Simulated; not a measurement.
# MgAu: what a guessed cell relaxes into, part 2 of 4

The task: take a trial cell of MgAu to zero force and stress.

DFT PBE, scalar-relativistic, plane waves, PAW. Earlier steps stand in the parts before.

## Step 3: Coarse relaxation

File input.yaml:

```yaml
crystal:
  lattice:
    - [3.273539, 0.0, 0.0]
    - [0.0, 3.273539, 0.0]
    - [0.0, 0.0, 16.0]
  atoms:
    - { symbol: Mg, position: [0.5, 0.5, 0.55114905] }
    - { symbol: Au, position: [0.0, 0.0, 0.44885095] }
  periodic: [true, true, false]
basis:
  ecutwfc: 420
kpoints:
  mp_grid: { grid: [6, 6, 1] }
hamiltonian:
  xc: pbe
scf:
  occupations: { method: gaussian, width: 0.1 }
  lower_state_search: "off"
output:
  forces: true
  stress: true
  eigenvalues: true
relax:
  adjacent_minimum: "off"
  f_tol: 0.04
  max_steps: 70
  cell: { stress_2d_tol: 0.16 }
```

Launch:

```
dft run input.yaml --threads 1 --pin off --max-ram 2048MiB --backend cpu --events-out ev --progress --plain --runs-dir out
```

The log of the run:

```text
Warning: crystal.periodic: the lattice vector that does not repeat stood 0.000° off the slab's normal, 16.000 Å along it as the deck builds it. The run solves the slab on a vector along the normal, 27.074 Å long, with every atom where it was (on the deck's vector they left 14.36 Å outside them, and the widest stretch free of ions among them is 1.64 Å). A fractional position that the run reports is one of the run's cell, which starts as this one, and not of the deck's: it goes into a deck with that cell's vectors. The slab on that cell runs as it stands in a deck that lists each atom with its symbol and moment, types crystal.periodic and leaves out crystal.checkpoint, crystal.saddle_side, crystal.structure_sha256, crystal.space_group, crystal.setting, crystal.reduce_to_primitive, crystal.supercell, crystal.defects and each atom's wyckoff. Where those keys changed the vectors of the plane, lay the indices of each lattice_plane and lattice_line anew on these rows. Along the normal they count this vector already. An outside_sphere can name other atoms there (type this run's as sites). In the order of the run's atom list the slab is: crystal.lattice: [[3.273539, 0.0, 0.0], [0.0, 3.273539, 0.0], [0.0, 0.0, 27.0735392]]; position: [0.49999999999999994, 0.49999999999999994, 0.32571969016891594]; position: [0.0, 0.0, 0.2652632574909157];
Warning: RAYON_NUM_THREADS=1 ignored (pool sized by the plan → 1); use --threads N
crystal.periodic: the lattice vector that does not repeat stood 0.000° off the slab's normal, 16.000 Å along it as the deck builds it. The run solves the slab on a vector along the normal, 27.074 Å long, with every atom where it was (on the deck's vector they left 14.36 Å outside them, and the widest stretch free of ions among them is 1.64 Å). A fractional position that the run reports is one of the run's cell, which starts as this one, and not of the deck's: it goes into a deck with that cell's vectors. The slab on that cell runs as it stands in a deck that lists each atom with its symbol and moment, types crystal.periodic and leaves out crystal.checkpoint, crystal.saddle_side, crystal.structure_sha256, crystal.space_group, crystal.setting, crystal.reduce_to_primitive, crystal.supercell, crystal.defects and each atom's wyckoff. Where those keys changed the vectors of the plane, lay the indices of each lattice_plane and lattice_line anew on these rows. Along the normal they count this vector already. An outside_sphere can name other atoms there (type this run's as sites). In the order of the run's atom list the slab is: crystal.lattice: [[3.273539, 0.0, 0.0], [0.0, 3.273539, 0.0], [0.0, 0.0, 27.0735392]]; position: [0.49999999999999994, 0.49999999999999994, 0.32571969016891594]; position: [0.0, 0.0, 0.2652632574909157];
Engine: dft, aarch64-unknown-linux-gnu
Pseudopotentials: kind: paw
Pseudopotential: Mg, paw, valence charge 10, recommended cutoff 420 eV (normal), Mg.paw
Pseudopotential: Au, paw, valence charge 19, recommended cutoff 420 eV (normal), Au.paw
Functional definition: PBE
  parameter kappa = 0.804
  parameter beta = 0.06672455060314922
  exchange = pbe_x(kappa = kappa, mu = beta*pi^2/3)
  correlation = pbe_c(beta = beta)
Crystal: 2 atoms, lattice volume = 290.122 Å³
Basis set: ecut = 420 eV, 5739 PW (Γ), exchange–correlation on 48×48×384 points (8 copies of the dense FFT grid, shifted against one another)
Bands: 19, of which v1, the nominal top of the filled ones, is band 15 counted from 1 (14 counted from 0)
Symmetry: 8 space group operations
Space group: P4mm (ITA 99), of the structure as read, at distance tolerance 6.6e-5 Å
k-points: 10 of 36
Non-local potential: Mg, projectors of the file, l = 0: 3, l = 1: 2, l = 2: 1
Non-local potential: Au, projectors of the file, l = 0: 3, l = 1: 2, l = 2: 2, l = 3: 1
PAW form: soft (Blöchl's): semilocal exchange-correlation on the pseudo side does not see the compensation charge
PAW one-centre angular grid: Mg, 110 points (default); XC on 64 Gauss nodes
PAW one-centre angular grid: Au, 590 points (default); XC on 64 Gauss nodes
Initial density: superposition of atomic densities (neutral atoms: chi_scale 0, normalization atom), corrected by the library's trained network
Initial wavefunctions: pseudopotential atomic-orbital guess
Functional: x = pbe(κ = 0.804, μ = 0.2195149727645171), c = pbe(β = 0.06672455060314922)
SCF iter   1: F=—  HF=-15072.841867 eV  |F-HF|=—  |Δ(HF+E_count)|=         —  Δρ=1.15e-3  dr2=2.75e-2  ethr=1.77e-3  ⟨swp⟩=11.9  Hψ=1433  notcnv=0
preconditioner: auto → LDOS  [insulator: Δε(μ)=0.363 eV  Ē_g=7.160 eV  σ=0.100 eV  W_gap=0.99  n_scr=16 (ndim 8)  ℏωp=7.9 eV  f_vac=0.775  D(μ)=0.13/eV (n_scr^D=2)  ε∞_Penn≈2.2  β→1.0]
SCF iter   2: F=—  HF=-15072.843377 eV  |F-HF|=—  |Δ(HF+E_count)|=   1.51e-3  Δρ=9.84e-4  dr2=1.04e-2  ethr=9.50e-5  ⟨swp⟩=3.4  Hψ=488  notcnv=0  defer=1
SCF iter   3: F=—  HF=-15072.842248 eV  |F-HF|=—  |Δ(HF+E_count)|=   1.13e-3  Δρ=5.50e-4  dr2=1.94e-3  ethr=3.60e-5  ⟨swp⟩=3.0  Hψ=331  notcnv=0  defer=1
SCF iter   4: F=—  HF=-15072.841955 eV  |F-HF|=—  |Δ(HF+E_count)|=   2.93e-4  Δρ=5.99e-5  dr2=4.09e-5  ethr=6.67e-6  ⟨swp⟩=2.7  Hψ=289  notcnv=0  defer=1
SCF iter   5: F=—  HF=-15072.842005 eV  |F-HF|=—  |Δ(HF+E_count)|=   5.00e-5  Δρ=3.32e-5  dr2=5.76e-6  ethr=1.41e-7  ⟨swp⟩=3.1  Hψ=337  notcnv=0
SCF iter   6: F=—  HF=-15072.842005 eV  |F-HF|=—  |Δ(HF+E_count)|=   4.12e-7  Δρ=8.39e-6  dr2=4.67e-7  ethr=1.99e-8  ⟨swp⟩=3.1  Hψ=327  notcnv=0
SCF iter   7: F=—  HF=-15072.842005 eV  |F-HF|=—  |Δ(HF+E_count)|=   9.60e-8  Δρ=4.87e-6  dr2=2.36e-7  ethr=3.45e-10  ⟨swp⟩=13.4  Hψ=1155  notcnv=0
SCF iter   8: F=-15072.842005 eV  HF=-15072.842005 eV  |F-HF|=1.13e-9  |Δ(HF+E_count)|=   1.96e-8  Δρ=1.08e-6  dr2=1.06e-8  ethr=3.45e-10  ⟨swp⟩=5.1  Hψ=860  notcnv=0
SCF 1 converged in 8 iterations: F = -15072.842005 eV  dr2 = 1.06e-8
relax step   1: F+E_penalty+E_count = -15072.84200529 eV  Δ(F+E_penalty+E_count) = +0.000e0 eV  max|allowed force component| = 8.576e-1 eV/Å  Δτ_max = 0.0000 Å  P = -2.548 N/m  Ω = 290.122 Å³  fix = [c, alpha, beta]  reactions: c +0.000 N/m  (8 SCF iters, dr2 threshold 1.00e-7 eV, accepted)
Crystal: 2 atoms, lattice volume = 283.037 Å³
Basis set: ecut = 420 eV, 5587 PW (Γ), exchange–correlation on 48×48×384 points (8 copies of the dense FFT grid, shifted against one another)
Initial density: handed on by an earlier stage of this run
Initial wavefunctions: those handed on with the density
iter 1 solved again at ethr=5.20e-4 eV; its pass at ethr=3.10e-3 eV (dr2=1.51e-1 eV) is discarded
SCF iter   1: F=—  HF=-15072.994125 eV  |F-HF|=—  |Δ(HF+E_count)|=         —  Δρ=5.70e-3  dr2=1.55e-1  ethr=5.20e-4  ⟨swp⟩=2.0  Hψ=1662  notcnv=0
preconditioner: auto → LDOS  [insulator: Δε(μ)=0.224 eV  Ē_g=7.536 eV  σ=0.100 eV  W_gap=0.89  n_scr=16 (ndim 8)  ℏωp=8.0 eV  f_vac=0.785  D(μ)=0.72/eV (n_scr^D=4)  ε∞_Penn≈2.1  β→1.0]
SCF iter   2: F=—  HF=-15072.991979 eV  |F-HF|=—  |Δ(HF+E_count)|=   2.15e-3  Δρ=6.03e-3  dr2=1.15e-1  ethr=5.20e-4  ⟨swp⟩=2.9  Hψ=434  notcnv=0
SCF iter   3: F=—  HF=-15072.960078 eV  |F-HF|=—  |Δ(HF+E_count)|=   3.19e-2  Δρ=4.35e-4  dr2=2.57e-3  ethr=3.97e-4  ⟨swp⟩=2.8  Hψ=436  notcnv=0  defer=3
SCF iter   4: F=—  HF=-15072.960174 eV  |F-HF|=—  |Δ(HF+E_count)|=   9.59e-5  Δρ=1.56e-4  dr2=1.56e-4  ethr=8.85e-6  ⟨swp⟩=2.6  Hψ=308  notcnv=0  defer=3
SCF iter   5: F=—  HF=-15072.960231 eV  |F-HF|=—  |Δ(HF+E_count)|=   5.67e-5  Δρ=5.65e-5  dr2=2.09e-5  ethr=5.37e-7  ⟨swp⟩=3.6  Hψ=400  notcnv=0  defer=3
SCF iter   6: F=—  HF=-15072.960229 eV  |F-HF|=—  |Δ(HF+E_count)|=   2.03e-6  Δρ=1.89e-5  dr2=6.24e-7  ethr=7.22e-8  ⟨swp⟩=2.8  Hψ=360  notcnv=0  defer=3
SCF iter   7: F=—  HF=-15072.960230 eV  |F-HF|=—  |Δ(HF+E_count)|=   7.98e-7  Δρ=8.83e-6  dr2=4.97e-7  ethr=6.90e-10  ⟨swp⟩=14.8  Hψ=1237  notcnv=0
SCF iter   8: F=-15072.960230 eV  HF=-15072.960230 eV  |F-HF|=2.72e-8  |Δ(HF+E_count)|=   5.92e-8  Δρ=2.35e-6  dr2=1.17e-8  ethr=6.90e-10  ⟨swp⟩=6.4  Hψ=966  notcnv=0
SCF 2 converged in 8 iterations: F = -15072.960230 eV  dr2 = 1.17e-8
relax step   2: F+E_penalty+E_count = -15072.96022993 eV  Δ(F+E_penalty+E_count) = -1.182e-1 eV  max|allowed force component| = 2.872e-1 eV/Å  Δτ_max = 0.1557 Å  P = +0.331 N/m  Ω = 283.037 Å³  energy of the carried Pulay correction = +1.607e-4 eV  fix = [c, alpha, beta]  reactions: c +0.000 N/m  (8 SCF iters, dr2 threshold 2.00e-7 eV, accepted)
Crystal: 2 atoms, lattice volume = 281.982 Å³
Basis set: ecut = 420 eV, 5539 PW (Γ), exchange–correlation on 48×48×384 points (8 copies of the dense FFT grid, shifted against one another)
iter 1 solved again at ethr=1.84e-5 eV; its pass at ethr=3.10e-3 eV (dr2=5.34e-3 eV) is discarded
SCF iter   1: F=—  HF=-15072.975904 eV  |F-HF|=—  |Δ(HF+E_count)|=         —  Δρ=1.40e-3  dr2=5.15e-3  ethr=1.84e-5  ⟨swp⟩=3.6  Hψ=1358  notcnv=0
preconditioner: auto → LDOS  [insulator: Δε(μ)=0.334 eV  Ē_g=7.685 eV  σ=0.100 eV  W_gap=0.98  n_scr=16 (ndim 8)  ℏωp=8.0 eV  f_vac=0.781  D(μ)=0.17/eV (n_scr^D=2)  ε∞_Penn≈2.1  β→1.0]
SCF iter   2: F=—  HF=-15072.976861 eV  |F-HF|=—  |Δ(HF+E_count)|=   9.57e-4  Δρ=1.48e-3  dr2=8.42e-3  ethr=1.78e-5  ⟨swp⟩=2.7  Hψ=420  notcnv=0
SCF iter   3: F=—  HF=-15072.974502 eV  |F-HF|=—  |Δ(HF+E_count)|=   2.36e-3  Δρ=1.11e-4  dr2=1.96e-5  ethr=1.78e-5  ⟨swp⟩=3.3  Hψ=359  notcnv=0
SCF iter   4: F=—  HF=-15072.974550 eV  |F-HF|=—  |Δ(HF+E_count)|=   4.83e-5  Δρ=2.48e-5  dr2=2.08e-6  ethr=6.77e-8  ⟨swp⟩=3.3  Hψ=421  notcnv=0
SCF iter   5: F=—  HF=-15072.974552 eV  |F-HF|=—  |Δ(HF+E_count)|=   1.30e-6  Δρ=1.09e-5  dr2=8.06e-7  ethr=7.17e-9  ⟨swp⟩=3.8  Hψ=431  notcnv=0
SCF iter   6: F=-15072.974552 eV  HF=-15072.974552 eV  |F-HF|=1.48e-8  |Δ(HF+E_count)|=   6.06e-8  Δρ=3.16e-6  dr2=6.47e-8  ethr=6.90e-10  ⟨swp⟩=9.8  Hψ=1250  notcnv=0
SCF 3 converged in 6 iterations: F = -15072.974552 eV  dr2 = 6.47e-8
relax step   3: F+E_penalty+E_count = -15072.97455167 eV  Δ(F+E_penalty+E_count) = -1.432e-2 eV  max|allowed force component| = 7.844e-3 eV/Å  Δτ_max = 0.0445 Å  P = -0.505 N/m  Ω = 281.982 Å³  energy of the carried Pulay correction = +1.850e-4 eV  fix = [c, alpha, beta]  reactions: c -0.000 N/m  (6 SCF iters, dr2 threshold 2.00e-7 eV, accepted)
Crystal: 2 atoms, lattice volume = 277.350 Å³
Basis set: ecut = 420 eV, 5443 PW (Γ), exchange–correlation on 48×48×384 points (8 copies of the dense FFT grid, shifted against one another)
iter 1 solved again at ethr=7.47e-6 eV; its pass at ethr=3.10e-3 eV (dr2=2.17e-3 eV) is discarded
SCF iter   1: F=—  HF=-15072.978778 eV  |F-HF|=—  |Δ(HF+E_count)|=         —  Δρ=6.19e-4  dr2=2.23e-3  ethr=7.47e-6  ⟨swp⟩=3.7  Hψ=1519  notcnv=0
preconditioner: auto → none  [insulator: Δε(μ)=0.398 eV  Ē_g=7.659 eV  σ=0.100 eV  W_gap=0.99  n_scr=16 (ndim 8)  ℏωp=8.0 eV  f_vac=0.779  D(μ)=0.07/eV (n_scr^D=0)  ε∞_Penn≈2.1]
SCF iter   2: F=—  HF=-15072.978391 eV  |F-HF|=—  |Δ(HF+E_count)|=   3.87e-4  Δρ=3.03e-4  dr2=2.16e-3  ethr=7.47e-6  ⟨swp⟩=2.1  Hψ=268  notcnv=0
SCF iter   3: F=—  HF=-15072.978528 eV  |F-HF|=—  |Δ(HF+E_count)|=   1.37e-4  Δρ=3.12e-4  dr2=3.42e-3  ethr=7.44e-6  ⟨swp⟩=2.4  Hψ=275  notcnv=0
SCF iter   4: F=—  HF=-15072.978174 eV  |F-HF|=—  |Δ(HF+E_count)|=   3.54e-4  Δρ=1.51e-4  dr2=2.73e-4  ethr=7.44e-6  ⟨swp⟩=1.6  Hψ=204  notcnv=0
SCF iter   5: F=—  HF=-15072.978161 eV  |F-HF|=—  |Δ(HF+E_count)|=   1.25e-5  Δρ=4.41e-5  dr2=8.87e-6  ethr=9.42e-7  ⟨swp⟩=2.8  Hψ=270  notcnv=0
SCF iter   6: F=—  HF=-15072.978176 eV  |F-HF|=—  |Δ(HF+E_count)|=   1.47e-5  Δρ=1.27e-5  dr2=5.40e-7  ethr=3.06e-8  ⟨swp⟩=3.1  Hψ=321  notcnv=0
SCF iter   7: F=-15072.978176 eV  HF=-15072.978176 eV  |F-HF|=8.85e-8  |Δ(HF+E_count)|=   4.48e-9  Δρ=5.67e-6  dr2=1.40e-7  ethr=6.90e-10  ⟨swp⟩=11.9  Hψ=1104  notcnv=0
SCF 4 converged in 7 iterations: F = -15072.978176 eV  dr2 = 1.40e-7
relax step   4: F+E_penalty+E_count = -15072.97817583 eV  Δ(F+E_penalty+E_count) = -3.624e-3 eV  max|allowed force component| = 5.853e-2 eV/Å  Δτ_max = 0.0195 Å  P = -0.324 N/m  Ω = 277.350 Å³  energy of the carried Pulay correction = +2.926e-4 eV  fix = [c, alpha, beta]  reactions: c -0.000 N/m  (7 SCF iters, dr2 threshold 2.00e-7 eV, accepted)
Crystal: 2 atoms, lattice volume = 274.709 Å³
Basis set: ecut = 420 eV, 5395 PW (Γ), exchange–correlation on 48×48×384 points (8 copies of the dense FFT grid, shifted against one another)
iter 1 solved again at ethr=3.30e-6 eV; its pass at ethr=3.10e-3 eV (dr2=9.58e-4 eV) is discarded
SCF iter   1: F=—  HF=-15072.979410 eV  |F-HF|=—  |Δ(HF+E_count)|=         —  Δρ=3.49e-4  dr2=8.84e-4  ethr=3.30e-6  ⟨swp⟩=3.0  Hψ=1328  notcnv=0
preconditioner: auto → none  [insulator: Δε(μ)=0.404 eV  Ē_g=7.668 eV  σ=0.100 eV  W_gap=1.00  n_scr=16 (ndim 8)  ℏωp=8.1 eV  f_vac=0.780  D(μ)=0.06/eV (n_scr^D=0)  ε∞_Penn≈2.1]
SCF iter   2: F=—  HF=-15072.979738 eV  |F-HF|=—  |Δ(HF+E_count)|=   3.28e-4  Δρ=3.88e-4  dr2=4.55e-3  ethr=3.05e-6  ⟨swp⟩=2.3  Hψ=264  notcnv=0  recentre
SCF iter   3: F=—  HF=-15072.979292 eV  |F-HF|=—  |Δ(HF+E_count)|=   4.46e-4  Δρ=1.72e-4  dr2=3.85e-4  ethr=3.05e-6  ⟨swp⟩=2.3  Hψ=258  notcnv=0
SCF iter   4: F=—  HF=-15072.979252 eV  |F-HF|=—  |Δ(HF+E_count)|=   3.98e-5  Δρ=6.09e-5  dr2=5.59e-6  ethr=1.33e-6  ⟨swp⟩=2.3  Hψ=258  notcnv=0
SCF iter   5: F=—  HF=-15072.979272 eV  |F-HF|=—  |Δ(HF+E_count)|=   2.02e-5  Δρ=2.42e-5  dr2=1.70e-6  ethr=1.93e-8  ⟨swp⟩=3.2  Hψ=398  notcnv=0
SCF iter   6: F=-15072.979272 eV  HF=-15072.979272 eV  |F-HF|=2.15e-8  |Δ(HF+E_count)|=   3.38e-7  Δρ=4.21e-6  dr2=4.59e-8  ethr=6.90e-10  ⟨swp⟩=9.2  Hψ=1209  notcnv=0
SCF 5 converged in 6 iterations: F = -15072.979272 eV  dr2 = 4.59e-8
relax step   5: F+E_penalty+E_count = -15072.97927178 eV  Δ(F+E_penalty+E_count) = -1.096e-3 eV  max|allowed force component| = 7.407e-3 eV/Å  Δτ_max = 0.0002 Å  P = -0.017 N/m  Ω = 274.709 Å³  energy of the carried Pulay correction = +3.548e-4 eV  fix = [c, alpha, beta]  reactions: c -0.000 N/m  (6 SCF iters, dr2 threshold 2.00e-7 eV, accepted)
Initial wavefunctions: pseudopotential atomic-orbital guess (no wavefunctions were taken with the density)
iter 1 solved again at ethr=5.86e-6 eV; its pass at ethr=3.10e-3 eV (dr2=1.70e-3 eV) is discarded
SCF iter   1: F=—  HF=-15072.978826 eV  |F-HF|=—  |Δ(HF+E_count)|=         —  Δρ=3.82e-5  dr2=6.98e-7  ethr=5.86e-6  ⟨swp⟩=4.2  Hψ=2028  notcnv=0
eigensolver tolerance schedule: the retry pair's looser diagonalisation over-reported the residual by 2434.57 of it (diagonalisation noise at an unbounded share of the residual, at the tolerance the schedule requests for it); recorded, not acted on — ethr = c·dr2/N_el stays at c = 1.0e-1
preconditioner: auto → none  [insulator: Δε(μ)=0.404 eV  Ē_g=7.672 eV  σ=0.100 eV  W_gap=1.00  n_scr=16 (ndim 8)  ℏωp=8.1 eV  f_vac=0.780  D(μ)=0.06/eV (n_scr^D=0)  ε∞_Penn≈2.1]
SCF iter   2: F=—  HF=-15072.978879 eV  |F-HF|=—  |Δ(HF+E_count)|=   5.32e-5  Δρ=1.78e-5  dr2=2.23e-7  ethr=2.41e-9  ⟨swp⟩=4.9  Hψ=569  notcnv=0
SCF iter   3: F=—  HF=-15072.978879 eV  |F-HF|=—  |Δ(HF+E_count)|=   3.28e-7  Δρ=8.04e-6  dr2=1.51e-6  ethr=7.67e-10  ⟨swp⟩=3.3  Hψ=398  notcnv=0  recentre
SCF iter   4: F=—  HF=-15072.978879 eV  |F-HF|=—  |Δ(HF+E_count)|=   1.29e-7  Δρ=3.57e-6  dr2=1.88e-7  ethr=7.67e-10  ⟨swp⟩=2.6  Hψ=304  notcnv=0
SCF iter   5: F=—  HF=-15072.978879 eV  |F-HF|=—  |Δ(HF+E_count)|=   1.17e-8  Δρ=1.30e-6  dr2=1.37e-9  ethr=6.48e-10  ⟨swp⟩=1.4  Hψ=201  notcnv=0
SCF iter   6: F=—  HF=-15072.978879 eV  |F-HF|=—  |Δ(HF+E_count)|=   2.86e-9  Δρ=5.44e-7  dr2=8.35e-10  ethr=4.71e-12  ⟨swp⟩=4.1  Hψ=447  notcnv=0
SCF iter   7: F=-15072.978879 eV  HF=-15072.978879 eV  |F-HF|=2.55e-11  |Δ(HF+E_count)|=  4.18e-10  Δρ=2.09e-7  dr2=1.07e-10  ethr=1.00e-12  ⟨swp⟩=9.6  Hψ=1149  notcnv=0
SCF 6 converged in 7 iterations: F = -15072.978879 eV  dr2 = 1.07e-10
relax step   6: F+E_penalty+E_count = -15072.97887898 eV  Δ(F+E_penalty+E_count) = +3.928e-4 eV  max|allowed force component| = 7.376e-3 eV/Å  Δτ_max = 0.0000 Å  P = -0.016 N/m  Ω = 274.709 Å³  fix = [c, alpha, beta]  reactions: c -0.000 N/m  stress off target by 1.59e-2 N/m on what of the cell is left free  SCF on the basis re-selected at this cell (its energy is not comparable with the rows above)  (7 SCF iters)
basis re-selected at this cell: Δ(F+E_penalty+E_count) = +3.928e-4 eV, ΔP = +0.001 N/m vs the last step (what re-selecting the basis moved, of the pressure what is left beyond the Pulay correction that the steps carried, after the strain that the cell walked since its last selection, with what the two solves' SCF thresholds leave and, on support functions, any second-order correction that the steps lacked; it is no measure of the basis error at this ecutwfc). This SCF's stress stands 1.59e-2 N/m from its target on what of the cell is left free (relax.cell.stress_2d_tol is 1.60e-1 N/m) and its largest allowed force component is 7.38e-3 eV/Å (relax.f_tol is 4.00e-2 eV/Å): within both
SCF converged after 7 iterations
Free energy (F): -15072.978879 eV
Harris-Foulkes:  -15072.978879 eV  (|F-HF|=2.55e-11)
Internal energy: -15072.978581 eV  (E = F + TS)
E sigma→0 (E₀):  -15072.978730 eV
Entropy (-TS):   -0.000298 eV (-0.149 meV/atom)
Fermi energy:    -4.084674 eV
--- Per-component energies (eV) ---
  E_band       = -1133.614605
  E_kinetic    = 680.598946
  E_local      = -47449.398051  (includes V_loc(G=0)·N_el)
  E_nonlocal   = 168.360398
  E_hartree    = 23084.280354
  E_xc         = -256.218309
  E_vxc        = -311.428019  (∫ρ·V_xc dr)
  E_paw        = -9999.086948  (= ΣΔE_a)
  E_vpaw       = -390.309592  (= ΣTr[D̂ρ^β])
  E_aug_tail   = 0.001426  (compensation charges beyond the density's cutoff)
  E_ewald      = 18698.483604
  E_smearing   = -0.000298  (= −TS)
  E_closure    = -0.000000  (closes the sum)
  Σ components = -15072.978879   (vs F -15072.978879, Δ=0.00e0)
--- Forces (eV/Å), atoms counted from 1 ---
  atom   1  Mg     0.00000000     0.00000000    -0.00737651
  atom   2  Au    -0.00000000     0.00000000     0.00737505
  max |Σ_I F_I| component: 1.46e-6 eV/Å
--- 2D stress c σ (N/m, compression-positive) ---
       -0.015916      -0.000000      -0.000000
       -0.000000      -0.015916      -0.000000
       -0.000000      -0.000000      -0.000000
  P = ½ c Tr σ = -0.0159 N/m
--- Band table (eV; the first three rows and the last of 10) ---
  k-point 0: bands = ["-109.6167", "-80.3303", "-61.0505", "-61.0438", "-61.0438", "-47.1034", "-47.0681", "-47.0681", "-11.3647", "-9.3227", "-8.8263", "-7.8040", "-7.8040", "-7.4233", "-5.8122", "-2.6596", "-0.6366 (-0.6780°)", "0.2585", "0.6817"]
  k-point 1: bands = ["-109.6165", "-80.3301", "-61.0524", "-61.0498", "-61.0431", "-47.1030", "-47.0724", "-47.0678", "-10.9213", "-9.1455", "-8.6671", "-8.0548", "-7.7863", "-7.6113", "-5.4043", "-2.1914", "-0.2462 (-0.2827°)", "0.6528", "0.9184"]
  k-point 2: bands = ["-109.6161", "-80.3296", "-61.0695", "-61.0486", "-61.0418", "-47.1020", "-47.0812", "-47.0672", "-9.9968", "-9.0485", "-8.2754", "-7.9783", "-7.7732", "-7.7284", "-4.2789", "-2.7335", "-0.8646 (-0.8647°)", "0.7279", "1.2056"]
  k-point 9: bands = ["-109.6151", "-80.3283", "-61.0752", "-61.0752", "-61.0451", "-47.1005", "-47.0838", "-47.0838", "-9.5416", "-8.7889", "-8.7889", "-7.8460", "-6.7038", "-2.9678", "-2.9010", "-2.9010", "0.0107", "1.2008", "1.2008"]
  ° read free of the cell's end (the report's vacuum.weakly_bound_levels)
--- Relaxed structure (5 steps of the walk, 5 accepted, 1 SCFs on fresh bases) ---
  F+E_penalty+E_count = -15072.97887898 eV   max|allowed force component| = 7.376e-3 eV/Å   (the final SCF, on the basis selected at the relaxed cell)
  cell:  # Å, volume = 274.7092 Å³
    - [3.1854008620406336, 0.0, -3.0152783479529336e-128]
    - [0.0, 3.1854008620406336, 0.0]
    - [-2.4937615391848083e-127, 0.0, 27.0735392]
  atoms:
    - { symbol: Mg, position: [0.5, 0.5, 0.3223413612131789] }
    - { symbol: Au, position: [-7.824824527934518e-33, 0.0, 0.2686415864466527] }
```

Run time: 36 s. Hardware: 1 thread of Arm Neoverse V1, shared host; peak memory 0.42 GiB.

Step by step:

```csv
step,energy from step 1 (eV/cell),largest force component (eV/Å),area (Å²)
1,0.0000,0.8576,10.716
2,-0.1182,0.2872,10.454
3,-0.1325,0.0078,10.415
4,-0.1362,0.0585,10.244
5,-0.1373,0.0074,10.147
6,-0.1369,0.0074,10.147
```

Step 1 is the start. The plane-wave basis is chosen anew at step 6, where the geometry repeats and the energy can jump. The program itself set the box along c to 27.1 Å, to cut off the images.

```csv
,before,after
a (Å),3.274,3.185
b (Å),3.274,3.185
γ (°),90.0,90.0
area (Å²/atom),5.36,5.07
thickness between outermost nuclei (Å),1.64,1.45
shortest distance (Å),2.835,2.681
layer group,p4mm (No. 55),p4mm (No. 55)
```

(Continued in part 3 of 4.)
